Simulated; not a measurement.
# BH₅SSi₂: a spread of methods and bases, part 2 of 2

Gaussian basis; the settings change from run to run. Earlier steps stand in the parts before.

### 7 revPBE0/def2-SVP

Options: charge +1, multiplicity 2, atoms shaken by 0.08 Å, D3(BJ) dispersion, high accuracy.

File in.yaml:

```yaml
crystal:
  periodic: [false, false, false]
  atoms:
    - {symbol: S, position_ang: [-1.300364, 0.981006, -2.017317]}
    - {symbol: B, position_ang: [-0.416624, 0.627593, -0.423326]}
    - {symbol: Si, position_ang: [1.277759, 0.784195, 0.273701]}
    - {symbol: Si, position_ang: [-0.208978, -1.040023, 0.652668]}
    - {symbol: H, position_ang: [-2.180330, 0.093686, -2.119527]}
    - {symbol: H, position_ang: [1.627245, 1.020834, 1.744655]}
    - {symbol: H, position_ang: [2.452208, 1.002273, -0.617932]}
    - {symbol: H, position_ang: [-0.347385, -0.869163, 2.284008]}
    - {symbol: H, position_ang: [-0.471655, -2.303488, 0.171933]}
basis:
  gaussian: {orbitals: def2-SVP}
total_charge: 1
magnetization: {spin_polarized: true, initial_magnetization: 1}
hamiltonian: {xc: {name: revPBE0}, dispersion: d3bj}
accuracy: high
```

Started as:

```
dft run in.yaml --threads 2 --pin off --events-out ev --progress --plain --max-ram 4352MiB
```

The log of the run, shortened:

```text
Functional definition: revPBE0
  name "revPBE0"
  cite "Zhang & Yang, Phys. Rev. Lett. 80, 890 (1998) doi:10.1103/PhysRevLett.80.890"
  cite "Adamo & Barone, J. Chem. Phys. 110, 6158 (1999) doi:10.1063/1.478522"
  cite "Perdew, Burke & Ernzerhof, Phys. Rev. Lett. 77, 3865 (1996) doi:10.1103/PhysRevLett.77.3865"
[...]
1983 factors; integrals over basis functions are off by at most 9.9e-9 eV
[...]
mean field -27324.40427004 eV, -1004.1533357774 hartree, gradient 9.5e-8 eV, S^2 0.759712; 2 other end points of the search recorded, 0 dependent functions left out
reference -27324.40427348 eV, -1004.1533359041 hartree; 27, 26 occupied and 66, 67 virtual orbitals, 1983 factors
Total energy: -27324.91008096 eV, -1004.1719239859 hartree
```

It took 12 s on 2 threads of Arm Neoverse V2, shared host; peak memory 0.48 GiB.

⟨S²⟩ 0.760.

### 8 LC-wPBE/aug-pcseg-2

Set apart from the defaults: atoms shaken by 0.08 Å.

File in.yaml:

```yaml
crystal:
  periodic: [false, false, false]
  atoms:
    - {symbol: S, position_ang: [-1.123382, 1.164136, -2.001563]}
    - {symbol: B, position_ang: [-0.374186, 0.596834, -0.345927]}
    - {symbol: Si, position_ang: [1.175068, 0.639180, 0.362253]}
    - {symbol: Si, position_ang: [-0.325292, -1.052747, 0.775068]}
    - {symbol: H, position_ang: [-1.956410, 0.133337, -2.077440]}
    - {symbol: H, position_ang: [1.539634, 1.058171, 1.712654]}
    - {symbol: H, position_ang: [2.513849, 0.687082, -0.410683]}
    - {symbol: H, position_ang: [-0.569504, -0.890438, 2.066464]}
    - {symbol: H, position_ang: [-0.673492, -2.320521, 0.082419]}
basis:
  gaussian: {orbitals: aug-pcseg-2}
hamiltonian: {xc: {name: LC-wPBE}}
```

Launched as before.

The log of the run, shortened:

```text
Functional definition: LC-wPBE
  name "LC-wPBE"
  cite "Vydrov & Scuseria, J. Chem. Phys. 125, 234109 (2006) doi:10.1063/1.2409292"
  cite "Heyd & Scuseria, J. Chem. Phys. 120, 7274 (2004) doi:10.1063/1.1668634"
  cite "Ernzerhof & Perdew, J. Chem. Phys. 109, 3313 (1998) doi:10.1063/1.476928"
  cite "Perdew, Burke & Ernzerhof, Phys. Rev. Lett. 77, 3865 (1996) doi:10.1103/PhysRevLett.77.3865"
  parent pbe
[...]
1495 factors; their error is unknown
739 factors; integrals over basis functions are off by at most 3.8e-5 eV
[...]
mean field -27338.56823257 eV, -1004.6738517998 hartree, gradient 4.1e-5 eV, S^2 0.000000; 0 other end points of the search recorded, 0 dependent functions left out
reference -27338.56823258 eV, -1004.6738518002 hartree; 27, 27 occupied and 284, 284 virtual orbitals, 1495 factors
Total energy: -27338.56823258 eV, -1004.6738518002 hartree
```

Wall time 9.5 s (2 threads of Arm Neoverse V2, shared host); peak memory 0.9 GiB.

### 9 PBE0/6-31++G**

This run has atoms shaken by 0.08 Å, finite nuclei, D3(BJ) with three-body dispersion.

File in.yaml:

```yaml
crystal:
  periodic: [false, false, false]
  atoms:
    - {symbol: S, position_ang: [-0.982108, 0.963460, -1.920936]}
    - {symbol: B, position_ang: [-0.589034, 0.581830, -0.321218]}
    - {symbol: Si, position_ang: [1.206753, 0.660702, 0.416091]}
    - {symbol: Si, position_ang: [-0.360441, -1.053987, 0.712223]}
    - {symbol: H, position_ang: [-1.996627, 0.091297, -2.133281]}
    - {symbol: H, position_ang: [1.441865, 1.154583, 1.627758]}
    - {symbol: H, position_ang: [2.458559, 0.758756, -0.456261]}
    - {symbol: H, position_ang: [-0.477936, -0.927323, 2.209921]}
    - {symbol: H, position_ang: [-0.508352, -2.525436, 0.083781]}
basis:
  gaussian: {orbitals: "6-31++G**", nuclear_model: gaussian}
hamiltonian: {xc: {name: PBE0}, dispersion: d3bjatm}
output: {forces: true}
```

Same command.

The log of the run, shortened:

```text
Functional definition: PBE0
  name "PBE0"
  cite "Adamo & Barone, J. Chem. Phys. 110, 6158 (1999) doi:10.1063/1.478522"
  cite "Perdew, Burke & Ernzerhof, Phys. Rev. Lett. 77, 3865 (1996) doi:10.1103/PhysRevLett.77.3865"
  parent pbe
[...]
1029 factors; integrals over basis functions are off by at most 1.7e-3 eV
[...]
mean field -27333.98852977 eV, -1004.5055508263 hartree, gradient 1.8e-5 eV, S^2 0.000000; 0 other end points of the search recorded, 0 dependent functions left out
[...]
reference -27333.98860062 eV, -1004.5055534297 hartree; 27, 27 occupied and 91, 91 virtual orbitals, 1029 factors
Total energy: -27334.21516063 eV, -1004.5138793568 hartree
Atom 0 at    -0.982108     0.963460    -1.920936 Å, force    -0.801640     0.345380    -1.885741 eV/Å
Atom 1 at    -0.589034     0.581830    -0.321218 Å, force     0.461557    -0.450991     1.616720 eV/Å
Atom 2 at     1.206753     0.660702     0.416091 Å, force     0.535778    -1.095722    -3.838047 eV/Å
Atom 3 at    -0.360441    -1.053987     0.712223 Å, force    -0.251254    -1.473511    -0.186684 eV/Å
Atom 4 at    -1.996627     0.091297    -2.133281 Å, force    -0.003217     0.076042    -0.164989 eV/Å
Atom 5 at     1.441865     1.154583     1.627758 Å, force     0.679392     1.396886     3.776288 eV/Å
Atom 6 at     2.458559     0.758756    -0.456261 Å, force    -0.614011    -0.044610     0.271818 eV/Å
Atom 7 at    -0.477936    -0.927323     2.209921 Å, force    -0.126937    -0.235769    -0.367841 eV/Å
Atom 8 at    -0.508352    -2.525436     0.083781 Å, force     0.120332     1.482294     0.778477 eV/Å
Dipole moment:    -0.136652    -0.118758    -0.024082 e Å
```

Wall time 3.2 s (2 threads of Arm Neoverse V2, shared host).

Largest force 4.083 eV/Å, dipole 0.88 D.

### 10 SPW92/def2-mTZVP

Set apart from the defaults: density fitting with cc-pVTZ-jkfit, relativity set to none.

File in.yaml:

```yaml
crystal:
  periodic: [false, false, false]
  atoms:
    - {symbol: S, position_ang: [-1.089228, 0.997836, -2.006080]}
    - {symbol: B, position_ang: [-0.533988, 0.592767, -0.390315]}
    - {symbol: Si, position_ang: [1.279301, 0.674884, 0.341050]}
    - {symbol: Si, position_ang: [-0.342244, -1.031779, 0.672561]}
    - {symbol: H, position_ang: [-2.119266, 0.138369, -2.144292]}
    - {symbol: H, position_ang: [1.484911, 1.147588, 1.732126]}
    - {symbol: H, position_ang: [2.501678, 0.793780, -0.493199]}
    - {symbol: H, position_ang: [-0.538084, -0.961613, 2.141297]}
    - {symbol: H, position_ang: [-0.554481, -2.398133, 0.129755]}
basis:
  gaussian: {orbitals: def2-mTZVP, fitting: {mean_field: cc-pVTZ-jkfit}}
hamiltonian: {xc: {name: SPW92}, pseudopotentials: {relativity: none}}
output: {forces: true}
```

The command is unchanged.

The log of the run, shortened:

```text
Functional definition: SPW92
  name "SPW92"
  cite "Dirac, Proc. Camb. Phil. Soc. 26, 376 (1930) doi:10.1017/S0305004100016108"
  cite "Slater, Phys. Rev. 81, 385 (1951) doi:10.1103/PhysRev.81.385"
  cite "Perdew & Wang, Phys. Rev. B 45, 13244 (1992) doi:10.1103/PhysRevB.45.13244"
[...]
592 factors; integrals over basis functions are off by at most 2.7e-1 eV
[...]
mean field -27238.59723079 eV, -1000.9999852473 hartree, gradient 2.9e-5 eV, S^2 0.000000; 0 other end points of the search recorded, 0 dependent functions left out
[...]
reference -27238.59727400 eV, -1000.9999868353 hartree; 27, 27 occupied and 73, 73 virtual orbitals, 592 factors
Total energy: -27238.59727400 eV, -1000.9999868353 hartree
Atom 0 at    -1.089228     0.997836    -2.006080 Å, force     0.485871     0.420551     0.060934 eV/Å
Atom 1 at    -0.533988     0.592767    -0.390315 Å, force     0.153028    -0.152589     0.128392 eV/Å
Atom 2 at     1.279301     0.674884     0.341050 Å, force    -0.342407    -0.001202    -0.151357 eV/Å
Atom 3 at    -0.342244    -1.031779     0.672561 Å, force    -0.039311     0.307882    -0.193308 eV/Å
Atom 4 at    -2.119266     0.138369    -2.144292 Å, force    -0.475212    -0.399420    -0.052928 eV/Å
Atom 5 at     1.484911     1.147588     1.732126 Å, force     0.032155     0.052507     0.199491 eV/Å
Atom 6 at     2.501678     0.793780    -0.493199 Å, force     0.195852    -0.015024    -0.119524 eV/Å
Atom 7 at    -0.538084    -0.961613     2.141297 Å, force    -0.009868     0.003681     0.211576 eV/Å
Atom 8 at    -0.554481    -2.398133     0.129755 Å, force    -0.000106    -0.216385    -0.083276 eV/Å
Dipole moment:    -0.115325    -0.154895    -0.049821 e Å
```

It took 0.9 s on 2 threads of Arm Neoverse V2, shared host.

Largest force 0.645 eV/Å, dipole 0.96 D.

### 11 The runs in one table

| level | charge | multiplicity | geometry | functions | energy (eV) | time |
| --- | --- | --- | --- | --- | --- | --- |
| B3LYP/def2-SVPD | 0 | 3 | shaken | 135 | -27337.242 | 13 s |
| B3LYP/cc-pVDZ | 0 | 1 | shaken | 93 | -27404.061 | 1.8 s |
| B3LYP/x2c-TZVPPall | 0 | 1 | relaxed | 227 | -27412.973 | 29 s |
| r2SCAN50/aug-cc-pVDZ | 0 | 1 | relaxed | 149 | -27399.880 | 7 s |
| rPW86-PBE/ANO-RCC-VTZP | 0 | 1 | relaxed | 202 | -27440.608 | 19 s |
| revPBE0/def2-SVP | 1 | 2 | shaken | 93 | -27324.910 | 12 s |
| LC-wPBE/aug-pcseg-2 | 0 | 1 | shaken | 311 | -27338.568 | 9.5 s |
| PBE0/6-31++G** | 0 | 1 | shaken | 118 | -27334.215 | 3.2 s |
| SPW92/def2-mTZVP | 0 | 1 | relaxed | 100 | -27238.597 | 0.9 s |

### 12 Summary of results

What follows sums up all 2 parts.

| quantity | value |
| --- | --- |
| runs | 9 |
| quickest | SPW92/def2-mTZVP, 0.9 s |
| slowest | B3LYP/x2c-TZVPPall, 29 s |
| spread of total energies, same state and geometry | 202.0 eV |
| dipole, same state and geometry | 0.73 to 0.96 D |

What this shows: B3LYP/x2c-TZVPPall took 32 times as long as SPW92/def2-mTZVP. The jobs differ in tasks and options as well as level. The totals spread over 202 eV; they can't be compared across methods or bases. Some of these runs are scalar-relativistic and others not, which shifts the totals of all-electron atoms past neon by eV; core potentials, where a basis has them, take the core out of the total altogether. At the PBE0-D4/def2-TZVP geometry and in the same state, runs without warnings or point charges leave forces up to 0.65 eV/Å (SPW92/def2-mTZVP), against 4.1 eV/Å where the atoms were moved. At that geometry and state the dipole changes by 31 % between the lowest and highest value.
